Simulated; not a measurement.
**FGaGeH4O: one molecule under many settings**

How do the results and run time of FGaGeH4O respond when the settings are drawn wide?

Computed with an electronic-structure code, Gaussian basis. Level: the settings change from run to run.

**1. The molecule**

The structure was relaxed beforehand with PBE0-D4 in a triple-zeta def2 set.

SMILES `[F][GaH][O][GeH3]`, 8 atoms, charge 0, spin multiplicity 1.

Atoms are counted from 1 here; the program's logs count them from 0.

Bond lengths: F1–Ga2 1.758 Å, Ga2–O3 1.760 Å, Ga2–H5 1.539 Å, O3–Ge4 1.781 Å, Ge4–H6 1.538 Å, Ge4–H7 1.536 Å, Ge4–H8 1.538 Å. Angles: F1–Ga2–O3 112.7°, F1–Ga2–H5 120.8°, O3–Ga2–H5 126.5°, Ga2–O3–Ge4 129.4°, O3–Ge4–H6 109.3°, O3–Ge4–H7 105.3°, O3–Ge4–H8 109.3°, H6–Ge4–H7 111.1°, H6–Ge4–H8 110.7°, H7–Ge4–H8 111.0°.

Coordinates:

```tsv
atom	x (Å)	y (Å)	z (Å)
F1	-2.3649	0.1463	0.2634
Ga2	-1.2651	1.0097	-0.8026
O3	0.4108	0.5146	-0.5947
Ge4	1.1018	-0.6967	0.5137
H5	-1.7916	2.0710	-1.7842
H6	0.8019	-0.2861	1.9654
H7	2.6122	-0.6836	0.2373
H8	0.4949	-2.0753	0.2015
```

**2. wB97/STO-3G**

Set apart from the defaults: atoms shaken by 0.15 Å, high accuracy.

Input file in.yaml:

```yaml
crystal:
  periodic: [false, false, false]
  atoms:
    - {symbol: F, position_ang: [-2.321728, 0.210972, 0.450584]}
    - {symbol: Ga, position_ang: [-1.291828, 1.119531, -0.987934]}
    - {symbol: O, position_ang: [0.671747, 0.599172, -0.559879]}
    - {symbol: Ge, position_ang: [1.177936, -0.474766, 0.572631]}
    - {symbol: H, position_ang: [-1.967126, 2.174469, -1.815741]}
    - {symbol: H, position_ang: [0.823252, -0.252506, 2.105713]}
    - {symbol: H, position_ang: [2.576253, -0.852413, 0.248843]}
    - {symbol: H, position_ang: [0.464230, -2.176895, 0.076172]}
basis:
  gaussian: {orbitals: STO-3G}
hamiltonian: {xc: {name: wB97}}
accuracy: high
```

Launch:

```
dft run in.yaml --threads 4 --pin off --events-out ev --progress --plain --max-ram 10444MiB
```

The log of the run:

```text
Functional definition: wB97
  name "wB97"
  cite "Chai & Head-Gordon, J. Chem. Phys. 128, 084106 (2008) doi:10.1063/1.2834918"
  cite "Becke, J. Chem. Phys. 107, 8554 (1997) doi:10.1063/1.475007"
  parameter omega = 0.4/bohr
  parameter cx1 = 1.13116
  parameter cx2 = -2.74915
  parameter cx3 = 12.0900
  parameter cx4 = -5.71642
  parameter css1 = -2.55352
  parameter css2 = 11.8926
  parameter css3 = -26.9452
  parameter css4 = 17.0927
  parameter cos1 = 3.99051
  parameter cos2 = -17.0066
  parameter cos3 = 1.07292
  parameter cos4 = 8.88211
  # The coefficients of nought are those of the uniform gas.
  exchange = spin_sum(e_x_unif_sr(omega)*poly(b97_u_x, 1, cx1, cx2, cx3, cx4)) + exact_x_lr(omega)
  correlation = spin_sum(e_c_pw_same_spin*poly(b97_u_same, 1, css1, css2, css3, css4))
      + integral(e_c_pw_opposite_spin*poly(b97_u_opposite, 1, cos1, cos2, cos3, cos4))
815 factors; integrals over basis functions are off by at most 5.3e-8 eV
297 factors; integrals over basis functions are off by at most 1.4e-9 eV
mean field evaluation 1: about -111263.6795 eV, gradient 4.1e2 eV
mean field evaluation 2: about -111028.4091 eV, gradient 5.4e2 eV
mean field evaluation 4: about -112341.7024 eV, gradient 7.0e1 eV
mean field evaluation 8: about -112391.6339 eV, gradient 2.2e1 eV
mean field evaluation 16: about -112393.5839 eV, gradient 1.8e-1 eV
mean field evaluation 32: about -112393.6230 eV, gradient 9.4e-2 eV
mean field evaluation 64: about -112391.7258 eV, gradient 2.4e1 eV
mean field -112393.62303830 eV, -4130.3894635235 hartree, gradient 3.1e-8 eV, S^2 0.000000; 6 other end points of the search recorded, 0 dependent functions left out
reference -112393.62303759 eV, -4130.3894634975 hartree; 42, 42 occupied and 8, 8 virtual orbitals, 815 factors
Total energy: -112393.62303759 eV, -4130.3894634975 hartree
```

Wall time 3 s (4 threads of AMD EPYC 9R45, shared host).

**3. RPBE/aug-cc-pVDZ**

Set apart from the defaults: charge +1, multiplicity 2, density fitting with def2-universal-jkfit, a grid of angular degree 11, D4 dispersion.

Input file in.yaml:

```yaml
crystal:
  periodic: [false, false, false]
  atoms:
    - {symbol: F, position_ang: [-2.364893, 0.146333, 0.263444]}
    - {symbol: Ga, position_ang: [-1.265129, 1.009678, -0.802589]}
    - {symbol: O, position_ang: [0.410814, 0.514595, -0.594670]}
    - {symbol: Ge, position_ang: [1.101757, -0.696661, 0.513673]}
    - {symbol: H, position_ang: [-1.791578, 2.070979, -1.784172]}
    - {symbol: H, position_ang: [0.801914, -0.286062, 1.965450]}
    - {symbol: H, position_ang: [2.612247, -0.683607, 0.237338]}
    - {symbol: H, position_ang: [0.494877, -2.075255, 0.201536]}
basis:
  gaussian: {orbitals: aug-cc-pVDZ, fitting: {mean_field: def2-universal-jkfit}, final_grid: {core_spheres: 5, valence_spheres: 4, degree: 11}}
total_charge: 1
magnetization: {spin_polarized: true, initial_magnetization: 1}
hamiltonian: {xc: {name: RPBE}, dispersion: d4}
output: {forces: true}
```

Same command.

The log of the run:

```text
Functional definition: RPBE
  name "RPBE"
  cite "Hammer, Hansen & Nørskov, Phys. Rev. B 59, 7413 (1999) doi:10.1103/PhysRevB.59.7413"
  cite "Perdew, Burke & Ernzerhof, Phys. Rev. Lett. 77, 3865 (1996) doi:10.1103/PhysRevLett.77.3865"
  parameter kappa = 0.804
  parameter beta = 0.06672455060314922
  exchange = rpbe_x(kappa = kappa, mu = beta*pi^2/3)
  correlation = pbe_c(beta = beta)
758 factors; integrals over basis functions are off by at most 3.5e-1 eV
mean field evaluation 1: about -113684.0159 eV, gradient 8.3e1 eV
mean field evaluation 2: about -113260.7648 eV, gradient 2.2e2 eV
mean field evaluation 4: about -113687.0908 eV, gradient 7.2e1 eV
mean field evaluation 8: about -113710.0597 eV, gradient 5.2e0 eV
mean field evaluation 16: about -113710.2742 eV, gradient 2.6e-1 eV
mean field evaluation 32: about -113709.8017 eV, gradient 7.8e0 eV
mean field evaluation 64: about -113710.1963 eV, gradient 3.0e0 eV
mean field -113710.27916990 eV, -4178.7756838983 hartree, gradient 2.3e-6 eV, S^2 0.754224; 10 other end points of the search recorded, 0 dependent functions left out
the calculation of the forces begins
reference -113710.27920944 eV, -4178.7756853514 hartree; 42, 41 occupied and 112, 113 virtual orbitals, 758 factors
Total energy: -113710.73190076 eV, -4178.7923214507 hartree
Atom 0 at    -2.364893     0.146333     0.263444 Å, force    -0.296341    -0.580620     0.646502 eV/Å
Atom 1 at    -1.265129     1.009678    -0.802589 Å, force    -2.686287     1.433089    -1.159928 eV/Å
Atom 2 at     0.410814     0.514595    -0.594670 Å, force     2.048520    -0.047541    -0.207701 eV/Å
Atom 3 at     1.101757    -0.696661     0.513673 Å, force     1.598887    -1.123408     0.035910 eV/Å
Atom 4 at    -1.791578     2.070979    -1.784172 Å, force     0.091986     0.175402    -0.102143 eV/Å
Atom 5 at     0.801914    -0.286062     1.965450 Å, force    -0.326613     0.202366     0.672003 eV/Å
Atom 6 at     2.612247    -0.683607     0.237338 Å, force     0.198049     0.243391     0.058375 eV/Å
Atom 7 at     0.494877    -2.075255     0.201536 Å, force    -0.628200    -0.302679     0.056982 eV/Å
Dipole moment:     0.510709    -0.073846     0.036151 e Å
```

Run time: 4.9 s. Hardware: 4 threads of AMD EPYC 9R45, shared host.

Largest force 3.258 eV/Å, ⟨S²⟩ 0.754.

**4. rPW86-PBE/pcseg-2**

in.yaml: that of step 3 with these lines changed.

```diff
@@ -12,6 +12,4 @@
 basis:
-  gaussian: {orbitals: aug-cc-pVDZ, fitting: {mean_field: def2-universal-jkfit}, final_grid: {core_spheres: 5, valence_spheres: 4, degree: 11}}
-total_charge: 1
-magnetization: {spin_polarized: true, initial_magnetization: 1}
-hamiltonian: {xc: {name: RPBE}, dispersion: d4}
+  gaussian: {orbitals: pcseg-2}
+hamiltonian: {xc: {name: rPW86-PBE}}
 output: {forces: true}
```

Launched as before.

The log of the run:

```text
Functional definition: rPW86-PBE
  name "rPW86-PBE"
  cite "Murray, Lee & Langreth, J. Chem. Theory Comput. 5, 2754 (2009) doi:10.1021/ct900365q"
  cite "Perdew, Burke & Ernzerhof, Phys. Rev. Lett. 77, 3865 (1996) doi:10.1103/PhysRevLett.77.3865"
  parent pbe
  exchange = rpw86_x
  correlation = pbe_c
1267 factors; their error is unknown
mean field evaluation 1: about -113771.1405 eV, gradient 9.2e1 eV
mean field evaluation 2: about -113647.7648 eV, gradient 2.2e2 eV
mean field evaluation 4: about -113782.7514 eV, gradient 3.1e1 eV
mean field evaluation 8: about -113784.1476 eV, gradient 2.6e-1 eV
mean field evaluation 16: about -113784.1078 eV, gradient 3.1e-3 eV
mean field -113784.10784760 eV, -4181.4888377610 hartree, gradient 3.7e-5 eV, S^2 0.000000; 0 other end points of the search recorded, 0 dependent functions left out
the calculation of the forces begins
reference -113784.10799381 eV, -4181.4888431342 hartree; 42, 42 occupied and 160, 160 virtual orbitals, 1267 factors
Total energy: -113784.10799381 eV, -4181.4888431342 hartree
Atom 0 at    -2.364893     0.146333     0.263444 Å, force    -0.538759    -0.407058     0.506180 eV/Å
Atom 1 at    -1.265129     1.009678    -0.802589 Å, force    -0.225176     0.600355    -0.567805 eV/Å
Atom 2 at     0.410814     0.514595    -0.594670 Å, force     0.402790     0.401825    -0.478158 eV/Å
Atom 3 at     1.101757    -0.696661     0.513673 Å, force     0.311484    -0.541334     0.493163 eV/Å
Atom 4 at    -1.791578     2.070979    -1.784172 Å, force    -0.015461     0.044460    -0.042795 eV/Å
Atom 5 at     0.801914    -0.286062     1.965450 Å, force    -0.025517     0.040451     0.156541 eV/Å
Atom 6 at     2.612247    -0.683607     0.237338 Å, force     0.148765     0.010562    -0.036313 eV/Å
Atom 7 at     0.494877    -2.075255     0.201536 Å, force    -0.058125    -0.149262    -0.030814 eV/Å
Dipole moment:     0.156260     0.127266    -0.155712 e Å
```

It took 1.7 s on 4 threads of AMD EPYC 9R45, shared host.

Largest force 0.856 eV/Å, dipole 1.22 D.

**5. revPBE0/def2-SVPD**

Options: density fitting with cc-pVTZ-jkfit.

in.yaml: that of step 4 with these lines changed.

```diff
@@ -12,4 +12,3 @@
 basis:
-  gaussian: {orbitals: pcseg-2}
-hamiltonian: {xc: {name: rPW86-PBE}}
-output: {forces: true}
+  gaussian: {orbitals: def2-SVPD, fitting: {mean_field: cc-pVTZ-jkfit}}
+hamiltonian: {xc: {name: revPBE0}}
```

Same command.

The log of the run:

```text
Functional definition: revPBE0
  name "revPBE0"
  cite "Zhang & Yang, Phys. Rev. Lett. 80, 890 (1998) doi:10.1103/PhysRevLett.80.890"
  cite "Adamo & Barone, J. Chem. Phys. 110, 6158 (1999) doi:10.1063/1.478522"
  cite "Perdew, Burke & Ernzerhof, Phys. Rev. Lett. 77, 3865 (1996) doi:10.1103/PhysRevLett.77.3865"
  parameter a = 0.25
  parameter kappa = 1.245
  parameter beta = 0.06672455060314922
  exchange = (1 - a)*pbe_x(kappa = kappa, mu = beta*pi^2/3) + a*exact_x
  correlation = pbe_c(beta = beta)
692 factors; integrals over basis functions are off by at most 2.0e-1 eV
mean field evaluation 1: about -113692.1976 eV, gradient 6.9e1 eV
mean field evaluation 2: about -113659.1813 eV, gradient 1.4e2 eV
mean field evaluation 4: about -113699.9022 eV, gradient 1.1e1 eV
mean field evaluation 8: about -113700.1071 eV, gradient 6.5e-2 eV
mean field -113700.10715125 eV, -4178.4018691078 hartree, gradient 5.0e-5 eV, S^2 0.000000; 0 other end points of the search recorded, 0 dependent functions left out
reference -113700.10719597 eV, -4178.4018707513 hartree; 42, 42 occupied and 112, 112 virtual orbitals, 692 factors
Total energy: -113700.10719597 eV, -4178.4018707513 hartree
```

It took 0.6 s on 4 threads of AMD EPYC 9R45, shared host.

**6. B97M-V/STO-3G**

Options: density fitting with cc-pVTZ-jkfit.

in.yaml: that of step 5 with these lines changed.

```diff
@@ -12,3 +12,3 @@
 basis:
-  gaussian: {orbitals: def2-SVPD, fitting: {mean_field: cc-pVTZ-jkfit}}
-hamiltonian: {xc: {name: revPBE0}}
+  gaussian: {orbitals: STO-3G, fitting: {mean_field: cc-pVTZ-jkfit}}
+hamiltonian: {xc: {name: B97M-V}}
```

Same command.

The log of the run:

```text
Functional definition: B97M-V
  name "B97M-V"
  cite "Mardirossian & Head-Gordon, J. Chem. Phys. 142, 074111 (2015) doi:10.1063/1.4907719"
  cite "Becke, J. Chem. Phys. 107, 8554 (1997) doi:10.1063/1.475007"
  cite "Vydrov & Van Voorhis, J. Chem. Phys. 133, 244103 (2010) doi:10.1063/1.3521275"
  # Of w^i u^j: cxij and so on, Table III.
  parameter cx00 = 1.000
  parameter cx01 = 1.308
  parameter cx02 = 1.901
  parameter cx10 = 0.416
  parameter cx11 = 3.070
  parameter css00 = 1.000
  parameter css02 = -1.855
  parameter css10 = -5.668
  parameter css32 = -20.497
  parameter css42 = -20.364
  parameter cos00 = 1.000
  parameter cos01 = 1.573
  parameter cos03 = -6.298
  parameter cos10 = 2.535
  parameter cos32 = -6.427
  parameter b = 6.0
  parameter c = 0.01
  gx(w, u) = cx00 + cx01*u + cx02*u^2 + (cx10 + cx11*u)*w
  gss(w, u) = css00 + css02*u^2 + css10*w + (css32*w^3 + css42*w^4)*u^2
  gos(w, u) = cos00 + cos01*u + cos03*u^3 + cos10*w + cos32*w^3*u^2
  exchange = spin_sum(e_x_unif_s*gx(b97_w, b97_u_x))
  correlation = spin_sum(e_c_pw_mod_same_spin*gss(b97_w, b97_u_same))
      + integral(e_c_pw_mod_opposite_spin*gos(b97_w_opposite, b97_u_opposite)) + vv10(b, c)
692 factors; integrals over basis functions are off by at most 1.8e-2 eV
mean field evaluation 1: about -111220.0848 eV, gradient 3.3e2 eV
mean field evaluation 2: about -111069.0707 eV, gradient 4.3e2 eV
mean field evaluation 4: about -112176.5314 eV, gradient 1.3e2 eV
mean field evaluation 8: about -112176.5314 eV, gradient 1.3e2 eV
mean field evaluation 16: about -112382.5627 eV, gradient 1.8e0 eV
mean field evaluation 32: about -112371.0457 eV, gradient 2.8e1 eV
mean field -112382.61010503 eV, -4129.9847456908 hartree, gradient 2.2e-5 eV, S^2 0.000000; 3 other end points of the search recorded, 0 dependent functions left out
reference -112382.61014253 eV, -4129.9847470689 hartree; 42, 42 occupied and 8, 8 virtual orbitals, 692 factors
Total energy: -112382.61014253 eV, -4129.9847470689 hartree
```

Run time: 1.3 s. Hardware: 4 threads of AMD EPYC 9R45, shared host.

(Continued in part 2 of 2.)
